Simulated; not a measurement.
# BiSbS4: one candidate of a structure search, part 2 of 3

Where does this trial cell of BiSbS4 go when cell and atoms are let free?

DFT PBE, scalar-relativistic, plane waves, PAW.

## Step 4: Relaxation on the finer mesh

The end of the coarse run is made exact in the group found at a tolerance of 0.06 Å and reduced to its primitive cell.

Contents of input.yaml:

```yaml
crystal:
  lattice:
    - [5.9181519572, 0.0, 0.0]
    - [-2.9590759786, 5.1252699384, 0.0]
    - [0.0, 0.0, 4.2587776126]
  atoms:
    - { symbol: Sb, position: [0.6666666667, 0.3333333333, 0.0] }
    - { symbol: Bi, position: [0.3333333333, 0.6666666667, 0.0] }
    - { symbol: S, position: [0.0, 0.0, 0.0] }
    - { symbol: S, position: [0.3227224184, 0.1613612092, 0.5] }
    - { symbol: S, position: [0.8386387908, 0.1613612092, 0.5] }
    - { symbol: S, position: [0.8386387908, 0.6772775816, 0.5] }
basis:
  ecutwfc: 420
kpoints:
  mp_grid: { grid: [6, 6, 10] }
hamiltonian:
  xc: pbe
scf:
  occupations: { method: gaussian, width: 0.1 }
output:
  forces: true
  stress: true
  eigenvalues: true
  write_density: true
  write_potential: true
  elf: true
  volumetric_format: npy
relax:
  adjacent_minimum: "off"
  f_tol: 0.01
  max_steps: 80
  cell: { stress_tol: 0.05 }
```

Run with:

```bash
$ dft run input.yaml --threads 1 --pin off --max-ram 2560MiB --backend cpu --events-out ev --progress --plain --runs-dir out
```

The program printed:

```text
Warning: RAYON_NUM_THREADS=1 ignored (pool sized by the plan → 1); use --threads N
Engine: dft, x86_64-unknown-linux-gnu
Pseudopotentials: kind: paw
Pseudopotential: Sb, paw, valence charge 15, recommended cutoff 420 eV (normal), Sb.paw
Pseudopotential: Bi, paw, valence charge 15, recommended cutoff 420 eV (normal), Bi.paw
Pseudopotential: S, paw, valence charge 6, recommended cutoff 420 eV (normal), S.paw
Functional definition: PBE
  parameter kappa = 0.804
  parameter beta = 0.06672455060314922
  exchange = pbe_x(kappa = kappa, mu = beta*pi^2/3)
  correlation = pbe_c(beta = beta)
Crystal: 6 atoms, lattice volume = 129.178 Å³
Basis set: ecut = 420 eV, 2535 PW (Γ), exchange–correlation on 80×80×60 points (8 copies of the dense FFT grid, shifted against one another)
Bands: 33, of which v1, the nominal top of the filled ones, is band 27 counted from 1 (26 counted from 0)
Symmetry: 12 space group operations
Space group: P-6m2 (ITA 187), of the structure as read, at distance tolerance 5.1e-5 Å
k-points: 42 of 360 (time reversal used)
Non-local potential: Sb, projectors of the file, l = 0: 2, l = 1: 2, l = 2: 2, l = 3: 2
Non-local potential: Bi, projectors of the file, l = 0: 2, l = 1: 2, l = 2: 2, l = 3: 2
Non-local potential: S, projectors of the file, l = 0: 2, l = 1: 2, l = 2: 2
PAW form: soft (Blöchl's): semilocal exchange-correlation on the pseudo side does not see the compensation charge
PAW one-centre angular grid: Sb, 590 points (default); XC on 64 Gauss nodes
PAW one-centre angular grid: Bi, 590 points (default); XC on 64 Gauss nodes
PAW one-centre angular grid: S, 110 points (default); XC on 64 Gauss nodes
Initial density: superposition of atomic densities (neutral atoms: chi_scale 0, normalization atom), corrected by the library's trained network
Initial wavefunctions: pseudopotential atomic-orbital guess
Functional: x = pbe(κ = 0.804, μ = 0.2195149727645171), c = pbe(β = 0.06672455060314922)
SCF iter   1: F=—  HF=-22484.853929 eV  |F-HF|=—  |Δ(HF+E_count)|=         —  Δρ=4.01e-3  dr2=5.93e-2  ethr=1.77e-3  ⟨swp⟩=7.3  Hψ=6175  notcnv=0
preconditioner: auto → Kerker (q_TF=auto, 2.359 Å⁻¹)  [metal: Δε(μ)=0.034 eV  Ē_g=7.603 eV  σ=0.100 eV  W_gap=0.19  n_scr=26 (ndim 8)  ℏωp=19.1 eV  f_vac=0.000  D(μ)=6.77/eV (n_scr^D=58)]
SCF iter   2: F=—  HF=-22484.846714 eV  |F-HF|=—  |Δ(HF+E_count)|=   7.21e-3  Δρ=2.28e-3  dr2=2.17e-2  ethr=1.10e-4  ⟨swp⟩=1.2  Hψ=1730  notcnv=0
SCF iter   3: F=—  HF=-22484.844316 eV  |F-HF|=—  |Δ(HF+E_count)|=   2.40e-3  Δρ=5.39e-4  dr2=2.53e-4  ethr=4.02e-5  ⟨swp⟩=2.1  Hψ=2283  notcnv=0
SCF iter   4: F=—  HF=-22484.844203 eV  |F-HF|=—  |Δ(HF+E_count)|=   1.13e-4  Δρ=2.04e-4  dr2=6.83e-5  ethr=4.69e-7  ⟨swp⟩=2.0  Hψ=2235  notcnv=0
SCF iter   5: F=—  HF=-22484.844391 eV  |F-HF|=—  |Δ(HF+E_count)|=   1.88e-4  Δρ=4.97e-5  dr2=5.57e-6  ethr=1.26e-7  ⟨swp⟩=2.7  Hψ=2570  notcnv=0
SCF iter   6: F=—  HF=-22484.844390 eV  |F-HF|=—  |Δ(HF+E_count)|=   5.87e-7  Δρ=1.37e-5  dr2=4.14e-7  ethr=1.03e-8  ⟨swp⟩=2.2  Hψ=2363  notcnv=0
SCF iter   7: F=-22484.844390 eV  HF=-22484.844390 eV  |F-HF|=3.32e-9  |Δ(HF+E_count)|=   8.52e-8  Δρ=4.44e-6  dr2=3.55e-8  ethr=1.85e-10  ⟨swp⟩=12.0  Hψ=11256  notcnv=0
SCF 1 converged in 7 iterations: F = -22484.844390 eV  dr2 = 3.55e-8
relax step   1: F+E_penalty+E_count = -22484.84439029 eV  Δ(F+E_penalty+E_count) = +0.000e0 eV  max|allowed force component| = 2.210e-1 eV/Å  Δτ_max = 0.0000 Å  P = +0.578 GPa  Ω = 129.178 Å³  (7 SCF iters, dr2 threshold 1.00e-7 eV, accepted)
Crystal: 6 atoms, lattice volume = 133.031 Å³
Basis set: ecut = 420 eV, 2575 PW (Γ), exchange–correlation on 80×80×60 points (8 copies of the dense FFT grid, shifted against one another)
Initial density: handed on by an earlier stage of this run
Initial wavefunctions: those handed on with the density
iter 1 solved again at ethr=3.76e-4 eV; its pass at ethr=3.10e-3 eV (dr2=2.03e-1 eV) is discarded
SCF iter   1: F=—  HF=-22485.134115 eV  |F-HF|=—  |Δ(HF+E_count)|=         —  Δρ=8.34e-3  dr2=2.03e-1  ethr=3.76e-4  ⟨swp⟩=1.0  Hψ=8456  notcnv=0
preconditioner: auto → Kerker (q_TF=auto, 2.348 Å⁻¹)  [metal: Δε(μ)=0.008 eV  Ē_g=7.559 eV  σ=0.100 eV  W_gap=0.04  n_scr=26 (ndim 8)  ℏωp=18.8 eV  f_vac=0.000  D(μ)=7.08/eV (n_scr^D=58)]
SCF iter   2: F=—  HF=-22485.112116 eV  |F-HF|=—  |Δ(HF+E_count)|=   2.20e-2  Δρ=4.57e-3  dr2=7.13e-2  ethr=3.75e-4  ⟨swp⟩=1.0  Hψ=1386  notcnv=0
SCF iter   3: F=—  HF=-22485.100053 eV  |F-HF|=—  |Δ(HF+E_count)|=   1.21e-2  Δρ=7.65e-4  dr2=1.59e-3  ethr=1.32e-4  ⟨swp⟩=1.1  Hψ=1390  notcnv=0
SCF iter   4: F=—  HF=-22485.099881 eV  |F-HF|=—  |Δ(HF+E_count)|=   1.72e-4  Δρ=1.76e-4  dr2=5.27e-5  ethr=2.94e-6  ⟨swp⟩=2.1  Hψ=1841  notcnv=0
SCF iter   5: F=—  HF=-22485.100038 eV  |F-HF|=—  |Δ(HF+E_count)|=   1.57e-4  Δρ=6.08e-5  dr2=7.52e-6  ethr=9.76e-8  ⟨swp⟩=2.2  Hψ=1988  notcnv=0
SCF iter   6: F=-22485.100040 eV  HF=-22485.100041 eV  |F-HF|=5.38e-8  |Δ(HF+E_count)|=   2.71e-6  Δρ=1.13e-5  dr2=2.36e-7  ethr=1.11e-9  ⟨swp⟩=8.6  Hψ=11283  notcnv=0
SCF 2 converged in 6 iterations: F = -22485.100040 eV  dr2 = 2.36e-7
relax step   2: F+E_penalty+E_count = -22485.10004046 eV  Δ(F+E_penalty+E_count) = -2.557e-1 eV  max|allowed force component| = 1.697e-1 eV/Å  Δτ_max = 0.0416 Å  P = -0.921 GPa  Ω = 133.031 Å³  energy of the carried Pulay correction = -5.385e-4 eV  (6 SCF iters, dr2 threshold 6.00e-7 eV, accepted)
Crystal: 6 atoms, lattice volume = 131.995 Å³
Basis set: ecut = 420 eV, 2605 PW (Γ), exchange–correlation on 80×80×60 points (8 copies of the dense FFT grid, shifted against one another)
iter 1 solved again at ethr=3.87e-4 eV; its pass at ethr=3.10e-3 eV (dr2=2.09e-1 eV) is discarded
SCF iter   1: F=—  HF=-22485.537226 eV  |F-HF|=—  |Δ(HF+E_count)|=         —  Δρ=8.38e-3  dr2=2.09e-1  ethr=3.87e-4  ⟨swp⟩=1.0  Hψ=8201  notcnv=0
preconditioner: auto → Kerker (q_TF=auto, 2.351 Å⁻¹)  [metal: Δε(μ)=0.004 eV  Ē_g=7.761 eV  σ=0.100 eV  W_gap=0.02  n_scr=32 (ndim 8)  ℏωp=18.8 eV  f_vac=0.000  D(μ)=6.55/eV (n_scr^D=56)]
SCF iter   2: F=—  HF=-22485.512144 eV  |F-HF|=—  |Δ(HF+E_count)|=   2.51e-2  Δρ=4.77e-3  dr2=7.63e-2  ethr=3.87e-4  ⟨swp⟩=1.0  Hψ=1386  notcnv=0
SCF iter   3: F=—  HF=-22485.497852 eV  |F-HF|=—  |Δ(HF+E_count)|=   1.43e-2  Δρ=7.80e-4  dr2=1.51e-3  ethr=1.41e-4  ⟨swp⟩=1.5  Hψ=1625  notcnv=0
SCF iter   4: F=—  HF=-22485.497773 eV  |F-HF|=—  |Δ(HF+E_count)|=   7.86e-5  Δρ=1.72e-4  dr2=5.55e-5  ethr=2.79e-6  ⟨swp⟩=1.8  Hψ=1776  notcnv=0
SCF iter   5: F=—  HF=-22485.497776 eV  |F-HF|=—  |Δ(HF+E_count)|=   2.79e-6  Δρ=7.56e-5  dr2=1.12e-5  ethr=1.03e-7  ⟨swp⟩=2.3  Hψ=2016  notcnv=0
SCF iter   6: F=-22485.497780 eV  HF=-22485.497780 eV  |F-HF|=8.45e-8  |Δ(HF+E_count)|=   3.92e-6  Δρ=1.36e-5  dr2=3.21e-7  ethr=1.11e-9  ⟨swp⟩=9.1  Hψ=11579  notcnv=0
SCF 3 converged in 6 iterations: F = -22485.497780 eV  dr2 = 3.21e-7
relax step   3: F+E_penalty+E_count = -22485.49778000 eV  Δ(F+E_penalty+E_count) = -3.977e-1 eV  max|allowed force component| = 4.674e-2 eV/Å  Δτ_max = 0.0218 Å  P = +0.180 GPa  Ω = 131.995 Å³  energy of the carried Pulay correction = -3.952e-4 eV  (6 SCF iters, dr2 threshold 6.00e-7 eV, accepted)
[... from here on, the SCF cycles and remarks between the steps are left out ...]
relax step   4: F+E_penalty+E_count = -22485.96441164 eV  Δ(F+E_penalty+E_count) = -4.666e-1 eV  max|allowed force component| = 7.806e-2 eV/Å  Δτ_max = 0.0167 Å  P = +1.614 GPa  Ω = 130.512 Å³  energy of the carried Pulay correction = -1.883e-4 eV  (6 SCF iters, dr2 threshold 6.00e-7 eV, accepted)
relax step   5: F+E_penalty+E_count = -22486.28234824 eV  Δ(F+E_penalty+E_count) = -3.179e-1 eV  max|allowed force component| = 1.559e-1 eV/Å  Δτ_max = 0.0126 Å  P = +1.973 GPa  Ω = 132.644 Å³  energy of the carried Pulay correction = -4.851e-4 eV  (6 SCF iters, dr2 threshold 6.00e-7 eV, accepted)
relax step   6: F+E_penalty+E_count = -22486.34037913 eV  Δ(F+E_penalty+E_count) = -5.803e-2 eV  max|allowed force component| = 1.475e-1 eV/Å  Δτ_max = 0.0343 Å  P = -0.173 GPa  Ω = 138.764 Å³  energy of the carried Pulay correction = -1.311e-3 eV  (6 SCF iters, dr2 threshold 6.00e-7 eV, accepted)
relax step   7: F+E_penalty+E_count = -22486.34425225 eV  Δ(F+E_penalty+E_count) = -3.873e-3 eV  max|allowed force component| = 2.500e-2 eV/Å  Δτ_max = 0.0155 Å  P = -0.121 GPa  Ω = 138.430 Å³  energy of the carried Pulay correction = -1.267e-3 eV  (6 SCF iters, dr2 threshold 6.00e-7 eV, accepted)
relax step   8: F+E_penalty+E_count = -22486.34445987 eV  Δ(F+E_penalty+E_count) = -2.076e-4 eV  max|allowed force component| = 8.892e-4 eV/Å  Δτ_max = 0.0020 Å  P = +0.013 GPa  Ω = 138.191 Å³  energy of the carried Pulay correction = -1.235e-3 eV  (6 SCF iters, accepted)
relax step   9: F+E_penalty+E_count = -22486.36906709 eV  Δ(F+E_penalty+E_count) = -2.461e-2 eV  max|allowed force component| = 2.029e-4 eV/Å  Δτ_max = 0.0000 Å  P = +0.337 GPa  Ω = 138.191 Å³  stress off target by 4.98e-1 GPa  SCF on the basis re-selected at this cell (its energy is not comparable with the rows above)  (7 SCF iters)
relax step  10: F+E_penalty+E_count = -22486.37148942 eV  Δ(F+E_penalty+E_count) = -2.422e-3 eV  max|allowed force component| = 1.901e-3 eV/Å  Δτ_max = 0.0020 Å  P = +0.037 GPa  Ω = 139.327 Å³  energy of the carried Pulay correction = -1.561e-4 eV  (6 SCF iters, dr2 threshold 6.00e-7 eV, accepted)
relax step  11: F+E_penalty+E_count = -22486.37148801 eV  Δ(F+E_penalty+E_count) = +1.411e-6 eV  max|allowed force component| = 1.381e-4 eV/Å  Δτ_max = 0.0001 Å  P = -0.000 GPa  Ω = 139.411 Å³  energy of the carried Pulay correction = -1.677e-4 eV  (6 SCF iters, accepted)
iter 1 solved again at ethr=2.95e-7 eV; its pass at ethr=3.10e-3 eV (dr2=1.59e-4 eV) is discarded
SCF iter   1: F=—  HF=-22486.371414 eV  |F-HF|=—  |Δ(HF+E_count)|=         —  Δρ=4.92e-5  dr2=9.93e-8  ethr=2.95e-7  ⟨swp⟩=3.5  Hψ=10026  notcnv=0
eigensolver tolerance schedule: the retry pair's looser diagonalisation over-reported the residual by 1602.95 of it (diagonalisation noise at 0.18 of the residual, at the tolerance the schedule requests for it); recorded, not acted on — ethr = c·dr2/N_el stays at c = 1.0e-1
preconditioner: auto → Kerker (q_TF=auto, 2.329 Å⁻¹)  [metal: Δε(μ)=0.059 eV  Ē_g=7.977 eV  σ=0.100 eV  W_gap=0.31  n_scr=32 (ndim 8)  ℏωp=18.3 eV  f_vac=0.000  D(μ)=3.00/eV (n_scr^D=14)]
SCF iter   2: F=—  HF=-22486.371645 eV  |F-HF|=—  |Δ(HF+E_count)|=   2.31e-4  Δρ=2.48e-5  dr2=2.25e-8  ethr=1.84e-10  ⟨swp⟩=3.1  Hψ=3315  notcnv=0
SCF iter   3: F=—  HF=-22486.371655 eV  |F-HF|=—  |Δ(HF+E_count)|=   9.87e-6  Δρ=4.94e-6  dr2=1.28e-9  ethr=4.17e-11  ⟨swp⟩=2.0  Hψ=1937  notcnv=0
SCF iter   4: F=—  HF=-22486.371656 eV  |F-HF|=—  |Δ(HF+E_count)|=   3.95e-7  Δρ=2.90e-7  dr2=1.56e-10  ethr=2.37e-12  ⟨swp⟩=2.1  Hψ=2366  notcnv=0
iter 5 did not close the SCF: its close was put off for the readings that it lacked (scf_convergence_deferred on its scf_iter line)
SCF iter   5: F=-22486.371656 eV  HF=-22486.371656 eV  |F-HF|=1.09e-11  |Δ(HF+E_count)|=  1.09e-11  Δρ=8.19e-8  dr2=1.69e-11  ethr=1.00e-12  ⟨swp⟩=1.0  Hψ=1386  notcnv=0
SCF iter   6: F=-22486.371656 eV  HF=-22486.371656 eV  |F-HF|=3.64e-12  |Δ(HF+E_count)|=  1.46e-11  Δρ=1.90e-8  dr2=8.86e-13  ethr=1.00e-12  ⟨swp⟩=5.1  Hψ=6907  notcnv=0
SCF 12 converged in 6 iterations: F = -22486.371656 eV  dr2 = 8.86e-13
relax step  12: F+E_penalty+E_count = -22486.37165564 eV  Δ(F+E_penalty+E_count) = -1.676e-4 eV  max|allowed force component| = 1.235e-4 eV/Å  Δτ_max = 0.0000 Å  P = -0.002 GPa  Ω = 139.411 Å³  stress off target by 2.72e-3 GPa  SCF on the basis re-selected at this cell (its energy is not comparable with the rows above)  (6 SCF iters)
basis re-selected at this cell: Δ(F+E_penalty+E_count) = -1.676e-4 eV, ΔP = -0.002 GPa vs the last step (what re-selecting the basis moved, of the pressure what is left beyond the Pulay correction that the steps carried, after the strain that the cell walked since its last selection, with what the two solves' SCF thresholds leave and, on support functions, any second-order correction that the steps lacked; it is no measure of the basis error at this ecutwfc). This SCF's stress stands 2.72e-3 GPa from its target on what of the cell is left free (relax.cell.stress_tol is 5.00e-2 GPa) and its largest allowed force component is 1.23e-4 eV/Å (relax.f_tol is 1.00e-2 eV/Å): within both
SCF converged after 6 iterations
Free energy (F): -22486.371656 eV
Harris-Foulkes:  -22486.371656 eV  (|F-HF|=3.64e-12)
Internal energy: -22486.356667 eV  (E = F + TS)
E sigma→0 (E₀):  -22486.364161 eV
Entropy (-TS):   -0.014989 eV (-2.498 meV/atom)
Fermi energy:    8.350506 eV
--- Per-component energies (eV) ---
  E_band       = -286.649677
  E_kinetic    = 926.893268
  E_local      = -3750.903279  (includes V_loc(G=0)·N_el)
  E_nonlocal   = 1039.855878
  E_hartree    = 1441.502383
  E_xc         = -674.066251
  E_vxc        = -584.861821  (∫ρ·V_xc dr)
  E_paw        = -17639.375794  (= ΣΔE_a)
  E_vpaw       = -800.638065  (= ΣTr[D̂ρ^β])
  E_aug_tail   = -0.000430  (compensation charges beyond the density's cutoff)
  E_ewald      = -3830.262441
  E_smearing   = -0.014989  (= −TS)
  E_closure    = 0.000000  (closes the sum)
  Σ components = -22486.371656   (vs F -22486.371656, Δ=0.00e0)
--- Forces (eV/Å), atoms counted from 1 ---
  atom   1  Sb     0.00000000     0.00000000     0.00000000
  atom   2  Bi     0.00000000     0.00000000     0.00000000
  atom   3  S      0.00000000     0.00000000     0.00000000
  atom   4  S     -0.00010691    -0.00006173     0.00000000
  atom   5  S      0.00010691    -0.00006173     0.00000000
  atom   6  S      0.00000000     0.00012345     0.00000000
  max |Σ_I F_I| component: 1.27e-17 eV/Å
--- Stress (GPa, compression-positive) ---
       -0.001475      -0.000000       0.000000
        0.000000      -0.001475       0.000000
        0.000000       0.000000      -0.002717
  P = ⅓ Tr σ = -0.0019 GPa (-0.019 kbar)
--- Band table (eV; the first three rows and the last of 42) ---
  k-point 0: bands = ["-21.1735", "-21.1510", "-21.1510", "-21.1332", "-21.1332", "-14.9487", "-14.9487", "-14.8847", "-14.8059", "-14.8059", "-7.3982", "-4.6902", "-4.6902", "-4.4438", "-2.6813", "1.0133", "2.5675", "2.5675", "4.3023", "5.5245", "5.5245", "6.9277", "6.9277", "7.0818", "7.6191", "7.7952", "7.7952", "8.3399", "9.2833", "9.2833", "11.8608", "12.2053", "12.2053"]
  k-point 1: bands = ["-21.1675", "-21.1508", "-21.1508", "-21.1355", "-21.1355", "-14.9483", "-14.9483", "-14.8692", "-14.8107", "-14.8107", "-7.2935", "-4.6184", "-4.6184", "-4.3680", "-2.5892", "0.5954", "2.6824", "2.6824", "4.5614", "5.4876", "5.4876", "6.0448", "6.0448", "6.0572", "7.1280", "8.6089", "8.6089", "9.2405", "9.2405", "9.7718", "11.1098", "11.7365", "11.7365"]
  k-point 2: bands = ["-21.1518", "-21.1502", "-21.1502", "-21.1414", "-21.1414", "-14.9471", "-14.9471", "-14.8287", "-14.8232", "-14.8232", "-6.9829", "-4.4176", "-4.4176", "-4.1773", "-2.3331", "-0.2840", "3.0164", "3.0164", "4.2449", "4.4838", "4.4838", "5.1346", "5.9966", "5.9966", "7.2540", "8.8764", "8.8764", "9.1236", "9.3046", "9.3046", "10.9065", "11.1461", "11.1461"]
  k-point 41: bands = ["-21.1575", "-21.1575", "-21.1481", "-21.1481", "-21.1105", "-14.9439", "-14.9439", "-14.8557", "-14.8557", "-14.7221", "-4.8553", "-4.5797", "-4.5694", "-3.7724", "-1.5208", "-1.4369", "2.2265", "2.4401", "2.9201", "3.7653", "3.8700", "4.6038", "6.1324", "6.5537", "6.5551", "6.7281", "7.2640", "8.8354", "8.8539", "9.8585", "10.4741", "10.8106", "10.9562"]
--- Relaxed structure (10 steps of the walk, 10 accepted, 2 SCFs on fresh bases) ---
  F+E_penalty+E_count = -22486.37165564 eV   max|allowed force component| = 1.235e-4 eV/Å   (the final SCF, on the basis selected at the relaxed cell)
  cell:  # Å, volume = 139.4105 Å³
    - [6.847456950186528, 4.2088562909114676e-33, 0.0]
    - [-3.423728475093264, 5.9300716701818486, 0.0]
    - [0.0, 0.0, 3.4332575155338754]
  atoms:
    - { symbol: Sb, position: [0.6666666666666669, 0.3333333333333333, 0.0] }
    - { symbol: Bi, position: [0.3333333333333333, 0.6666666666666666, 0.0] }
    - { symbol: S, position: [4.495362013594097e-19, 3.380240928330543e-19, 0.0] }
    - { symbol: S, position: [0.3240685117864974, 0.16203425589324866, 0.5] }
    - { symbol: S, position: [0.8379657441067515, 0.16203425589324866, 0.5] }
    - { symbol: S, position: [0.8379657441067515, 0.6759314882135028, 0.5] }
```

It took 4 min on 1 thread of Intel Xeon Platinum 8259CL at 2.50GHz (Skylake/Cascade Lake), shared host; peak memory 0.52 GiB.

The steps of the relaxation:

```
step  E - E(step 1) (eV/cell)  largest force component (eV/Å)  pressure (GPa)  volume (Å³)
   1                   0.0000                          0.2210            0.58       129.18
   2                  -0.2557                          0.1697           -0.92       133.03
   3                  -0.6534                          0.0467            0.18       131.99
   4                  -1.1200                          0.0781            1.61       130.51
   5                  -1.4380                          0.1559            1.97       132.64
   6                  -1.4960                          0.1475           -0.17       138.76
   7                  -1.4999                          0.0250           -0.12       138.43
   8                  -1.5001                          0.0009            0.01       138.19
   9                  -1.5247                          0.0002            0.34       138.19
  10                  -1.5271                          0.0019            0.04       139.33
  11                  -1.5271                          0.0001            0.00       139.41
  12                  -1.5273                          0.0001            0.00       139.41
```

Step 1 is the start. Steps 9, 12 each repeat the geometry before them on a plane-wave basis chosen anew, so the energy can jump there without any move.

|  | before | after | change |
| --- | --- | --- | --- |
| a (Å) | 5.918 | 6.847 | +15.7 % |
| b (Å) | 5.918 | 6.847 | +15.7 % |
| c (Å) | 4.259 | 3.433 | -19.4 % |
| volume (Å³/atom) | 21.53 | 23.24 | +7.9 % |
| shortest distance (Å) | 2.696 | 2.577 | -4.4 % |
| space group (0.01 Å) | P-6m2 | P-6m2 | same |

Forces and stress were held to the start's 12 operations: a distortion of lower symmetry was not tested.

Density in a lattice plane of the grid's cell (edges 6.85 and 6.85 Å, at 0.000 of the third edge), which holds Sb and Bi and S.

Ten even steps from ' ' (0.03 e/Å³) to '@' (19.75 e/Å³):
```
                                                
                                                
                                                
                                                
              ..::::::..                        
            ..::----::                          
            ::------..                          
          ..::::::..                            
            ....                                
                                                
                                                
                              ..--==::          
                            ..++@@##::          
                            ::##%%--            
                            ..::::              
                                                
                                                
                                                
                                                
                                                
```
Columns run along the first of these edges and rows up along the second, over one cell in 24 and 20 even steps from the bottom left corner. Atoms in the plane (fractional): Sb at (0.67, 0.33), Bi at (0.33, 0.67), S at (0.00, 0.00).

ELF in the same plane.

Ten even steps from ' ' (0.00) to '@' (0.84):
```
==%%@@%%==..      ..::::::....      ..++@@@@%%--
@@@@%%==..    ..::--======--::..    ::**@@@@@@@@
%%**--..  ..::==============--..    ::++%%@@@@@@
--..    ..--====++++++++++==--..    ..::==++++==
      ..--==++==--::--++++==--..      ..........
    ..--==++==......::++++==::..                
  ..::====++::..--..--++==--..                  
  ..--==++==::..::--++====::..  ..............  
..::--==++++====++++====::....::::----------::..
..::--====++++++====--::....::--============::..
....::--========--::......--====--::::--====--..
  ....::::::::::..    ..--====::      --====::..
                    ..::====::      ..--==--..  
                    ::--==--        ::==--::..  
  ..::::::..      ..::====--..  ..--==--::..    
--++####++::..    ..::======----====--::..    ..
%%@@@@@@##==..    ..::--==========--..      ::++
@@@@@@@@%%==..    ....::--------::..    ..--##@@
==--%%@@%%==..      ............      ..--##@@%%
  ::@@@@##::          ......          ::##@@@@::
```
Columns run along the first of these edges and rows up along the second, over one cell in 24 and 20 even steps from the bottom left corner. Atoms in the plane (fractional): Sb at (0.67, 0.33), Bi at (0.33, 0.67), S at (0.00, 0.00).

Both are smooth fields of the valence electrons: close to the nuclei they are not physical.

The highest ELF values outside the cores: 0.92 beside S, off the lines to its neighbours, 0.9 Å from S; 0.86 in the shell around S, 0.8 Å from S; 0.46 beside Bi, off the lines to its neighbours, 1.3 Å from Bi.

(Continued in part 3 of 3.)
